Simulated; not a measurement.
# SiGeO (triplet): one geometry, many settings, part 2 of 2

Gaussian basis; the settings change from run to run. The steps go on from the part before.

## (9) MRCISD+Q(14,8)/STO-3G

The input, in.yaml:

```yaml
crystal:
  periodic: [false, false, false]
  atoms:
    - {symbol: Ge, position_ang: [0.000000, 0.000000, 2.066200]}
    - {symbol: Si, position_ang: [0.000000, 0.000000, -0.274500]}
    - {symbol: O, position_ang: [0.000000, 0.000000, -1.791700]}
basis:
  gaussian: {orbitals: STO-3G}
magnetization: {spin_polarized: false, initial_magnetization: 2}
correlation: {method: fic_mrcisd_q, electrons: outside_noble_gas, active_space: {window: {electrons: 14, orbitals: 8}, states: [{multiplicity: 3, weights: [1, 1]}], root: 1}}
scf: {lower_state_search: off}
```

Launch:

```console
$ dft run in.yaml --threads 1 --pin off --events-out ev --progress --plain --max-ram 2393MiB
```

What it wrote:

```text
Functional definition: HF
  name "HF"
  cite "Fock, Z. Phys. 61, 126 (1930) doi:10.1007/BF01340294"
  parent pbe
  exchange = exact_x
  correlation = 0
these checks for a lower state are left out or cut short: stability, starts, cluster_reference, orbital_swaps, neighbouring_geometries, increment
452 factors; integrals over basis functions are off by at most 4.5e-8 eV
mean field evaluation 1: about -65602.7752 eV, gradient 3.4e1 eV
mean field evaluation 2: about -65602.7972 eV, gradient 3.4e1 eV
mean field evaluation 4: about -65607.8616 eV, gradient 2.7e0 eV
mean field evaluation 8: about -65608.0192 eV, gradient 1.2e-1 eV
mean field -65608.01770362 eV, -2411.0501798964 hartree, gradient 2.4e-6 eV, S^2 2.000000; 0 other end points of the search recorded, 0 dependent functions left out
reference -65608.01770362 eV, -2411.0501798964 hartree; 28, 26 occupied and 4, 6 virtual orbitals, 452 factors
state -65607.91371409 eV, -2411.0463583516 hartree
state -65603.38699297 eV, -2410.8800044190 hartree
contracted CI cycle   1: correlation 0.00000000 eV, 0.0000000000 hartree, residual 1.30e1 eV
contracted CI cycle   2: correlation -3.65365554 eV, -0.1342693646 hartree, residual 3.10e0 eV
contracted CI cycle   3: correlation -3.97950729 eV, -0.1462441954 hartree, residual 1.33e0 eV
contracted CI cycle   4: correlation -4.03375454 eV, -0.1482377452 hartree, residual 5.41e-1 eV
contracted CI cycle   5: correlation -4.04245733 eV, -0.1485575668 hartree, residual 1.68e-1 eV
contracted CI cycle   6: correlation -4.04332501 eV, -0.1485894535 hartree, residual 5.36e-2 eV
contracted CI cycle   7: correlation -4.04341830 eV, -0.1485928818 hartree, residual 1.92e-2 eV
contracted CI cycle   8: correlation -4.04342848 eV, -0.1485932560 hartree, residual 6.44e-3 eV
contracted CI cycle   9: correlation -4.04342985 eV, -0.1485933064 hartree, residual 2.63e-3 eV
contracted CI cycle  10: correlation -4.04343004 eV, -0.1485933134 hartree, residual 9.77e-4 eV
contracted CI cycle  11: correlation -4.04343007 eV, -0.1485933145 hartree, residual 3.69e-4 eV
contracted CI cycle  12: correlation -4.04343008 eV, -0.1485933146 hartree, residual 1.64e-4 eV
state -65607.91371409 eV, -2411.0463583516 hartree; corrected -65612.51320360 eV, -2411.2153864733 hartree
contracted CI cycle   1: correlation 0.00000000 eV, 0.0000000000 hartree, residual 1.30e1 eV
contracted CI cycle   2: correlation -3.89119117 eV, -0.1429986380 hartree, residual 3.32e0 eV
contracted CI cycle   3: correlation -4.31254817 eV, -0.1584832222 hartree, residual 1.38e0 eV
contracted CI cycle   4: correlation -4.37962880 eV, -0.1609483899 hartree, residual 6.59e-1 eV
contracted CI cycle   5: correlation -4.39341414 eV, -0.1614549915 hartree, residual 2.31e-1 eV
contracted CI cycle   6: correlation -4.39567498 eV, -0.1615380759 hartree, residual 1.07e-1 eV
contracted CI cycle   7: correlation -4.39615279 eV, -0.1615556354 hartree, residual 4.31e-2 eV
contracted CI cycle   8: correlation -4.39622515 eV, -0.1615582945 hartree, residual 1.68e-2 eV
contracted CI cycle   9: correlation -4.39623633 eV, -0.1615587054 hartree, residual 6.20e-3 eV
contracted CI cycle  10: correlation -4.39623782 eV, -0.1615587601 hartree, residual 2.61e-3 eV
contracted CI cycle  11: correlation -4.39623809 eV, -0.1615587700 hartree, residual 1.40e-3 eV
contracted CI cycle  12: correlation -4.39623817 eV, -0.1615587728 hartree, residual 7.39e-4 eV
contracted CI cycle  13: correlation -4.39623819 eV, -0.1615587736 hartree, residual 3.45e-4 eV
contracted CI cycle  14: correlation -4.39623819 eV, -0.1615587738 hartree, residual 1.34e-4 eV
state -65603.38699297 eV, -2410.8800044190 hartree; corrected -65608.64173916 eV, -2411.0731127796 hartree
Total energy: -65608.64173916 eV, -2411.0731127796 hartree
Checks for a lower state left out: stability, starts, cluster_reference, orbital_swaps, neighbouring_geometries, increment
```

It took 1.9 s on 1 thread of Arm Neoverse V1, shared host.


## (10) CCSD(T) on ROHF/6-31G*

The input, in.yaml:

```yaml
crystal:
  periodic: [false, false, false]
  atoms:
    - {symbol: Ge, position_ang: [0.000000, 0.000000, 2.066200]}
    - {symbol: Si, position_ang: [0.000000, 0.000000, -0.274500]}
    - {symbol: O, position_ang: [0.000000, 0.000000, -1.791700]}
basis:
  gaussian: {orbitals: "6-31G*"}
magnetization: {spin_polarized: false, initial_magnetization: 2}
correlation: {method: ccsd_t, electrons: outside_noble_gas}
```

Same command.

What it wrote:

```text
Functional definition: HF
  name "HF"
  cite "Fock, Z. Phys. 61, 126 (1930) doi:10.1007/BF01340294"
  parent pbe
  exchange = exact_x
  correlation = 0
602 factors; integrals over basis functions are off by at most 8.3e-4 eV
mean field evaluation 1: about -66358.0572 eV, gradient 4.6e1 eV
mean field evaluation 2: about -66358.0822 eV, gradient 4.6e1 eV
mean field evaluation 4: about -66363.0226 eV, gradient 1.1e1 eV
mean field evaluation 8: about -66363.5603 eV, gradient 8.2e-1 eV
mean field evaluation 16: about -66358.0572 eV, gradient 4.6e1 eV
mean field evaluation 32: about -66357.1528 eV, gradient 1.4e1 eV
mean field evaluation 64: about -66356.9079 eV, gradient 1.1e0 eV
mean field evaluation 96: about -66357.8639 eV, gradient 1.1e-3 eV
mean field evaluation 128: about -66356.1164 eV, gradient 6.4e0 eV
mean field evaluation 160: about -66360.0844 eV, gradient 3.6e-2 eV
mean field evaluation 192: about -66359.2762 eV, gradient 1.4e1 eV
mean field -66363.56815779 eV, -2438.8161469567 hartree, gradient 2.5e-6 eV, S^2 2.000000; 3 other end points of the search recorded, 0 dependent functions left out
mean field evaluation 224: about -66363.6580 eV, gradient 9.4e-1 eV
mean field evaluation 256: about -66360.3823 eV, gradient 9.2e-1 eV
determinant -66363.56815779 eV, -2438.8161469567 hartree, with singles and doubles -66372.88291207 eV, -2439.1584578628 hartree
determinant -66360.61919365 eV, -2438.7077745233 hartree, with singles and doubles -66370.20730004 eV, -2439.0601309340 hartree
determinant -66360.11368985 eV, -2438.6891976015 hartree, with singles and doubles -66369.65066781 eV, -2439.0396750770 hartree
determinant -66360.08440823 eV, -2438.6881215216 hartree, with singles and doubles -66369.32119570 eV, -2439.0275672001 hartree
20 core orbitals not correlated: weight in the atoms' cores, before any rotation towards them, 1.000 or more for the frozen orbitals, at most 0.000 for the correlated occupied ones
reference -66363.56815779 eV, -2438.8161469567 hartree; 8, 6 occupied and 41, 43 virtual orbitals, 602 factors
second order -8.88594850 eV of doubles, -0.05599781 eV of singles
cycle   1  -9.31521390 eV  change   -4.6e-4 eV  update   2.3e-3
cycle   2  -9.31496779 eV  change    2.5e-4 eV  update   1.8e-3
cycle   3  -9.31460243 eV  change    3.7e-4 eV  update   1.2e-3
cycle   4  -9.31544725 eV  change   -8.4e-4 eV  update   2.4e-4
cycle   5  -9.31588787 eV  change   -4.4e-4 eV  update   1.0e-4
cycle   6  -9.31580158 eV  change    8.6e-5 eV  update   3.4e-5
cycle   7  -9.31581135 eV  change   -9.8e-6 eV  update   2.2e-5
cycle   8  -9.31580091 eV  change    1.0e-5 eV  update   6.8e-6
perturbative correction -0.42068758 eV, -0.0154599836 hartree
Total energy: -66373.30464628 eV, -2439.1739563091 hartree
```

Run time: 11 s. Hardware: 1 thread of Arm Neoverse V1, shared host.

From the report: correlation -9.7365 eV; T1 0.031; largest double amplitude 0.06.

## (11) The runs in one table

 † marks a result that the program doubts.

| level | correlated | functions | energy (eV) | time |
| --- | --- | --- | --- | --- |
| MRCISD+Q(relaxed)(2,3)/STO-3G † | outside noble gas | 32 | -65612.5511 | 1.5 s |
| CCSD(T) on ROHF/STO-3G (relativity set) | outside noble gas | 32 | -66083.9137 | 3.9 s |
| CASSCF(2,6)/cc-pVDZ (mean of several states) |  | 59 | -66369.4699 | 6.5 s |
| CASSCF(2,7)/cc-pVDZ (mean of several states, beside a point charge) |  | 59 | -66369.6075 | 7 s |
| BCCD on UHF/cc-pVDZ | outside noble gas | 59 | -66380.4366 | 10 s |
| NEVPT2(2,7)/cc-pVDZ † | outside noble gas | 59 | -66379.9222 | 6.5 s |
| BCCD on UHF/STO-3G † | outside noble gas | 32 | -65612.1295 | 2.3 s |
| MRCISD+Q(14,8)/STO-3G (excited root 1 of an average) | outside noble gas | 32 | -65608.6417 | 1.9 s |
| CCSD(T) on ROHF/6-31G* | outside noble gas | 69 | -66373.3046 | 11 s |

## (12) Outcome

The summary covers parts 1 to 2.

| quantity | value |
| --- | --- |
| runs | 9 |
| quickest | MRCISD+Q(relaxed)(2,3)/STO-3G †, 1.5 s |
| slowest | CCSD(T) on ROHF/6-31G*, 11 s |

**Reading.** Total energies in different bases, with other cores or another treatment of relativity can't be set against each other. CCSD(T) on ROHF/6-31G* took 7 times as long as MRCISD+Q(relaxed)(2,3)/STO-3G †; the jobs differ in more than the method.
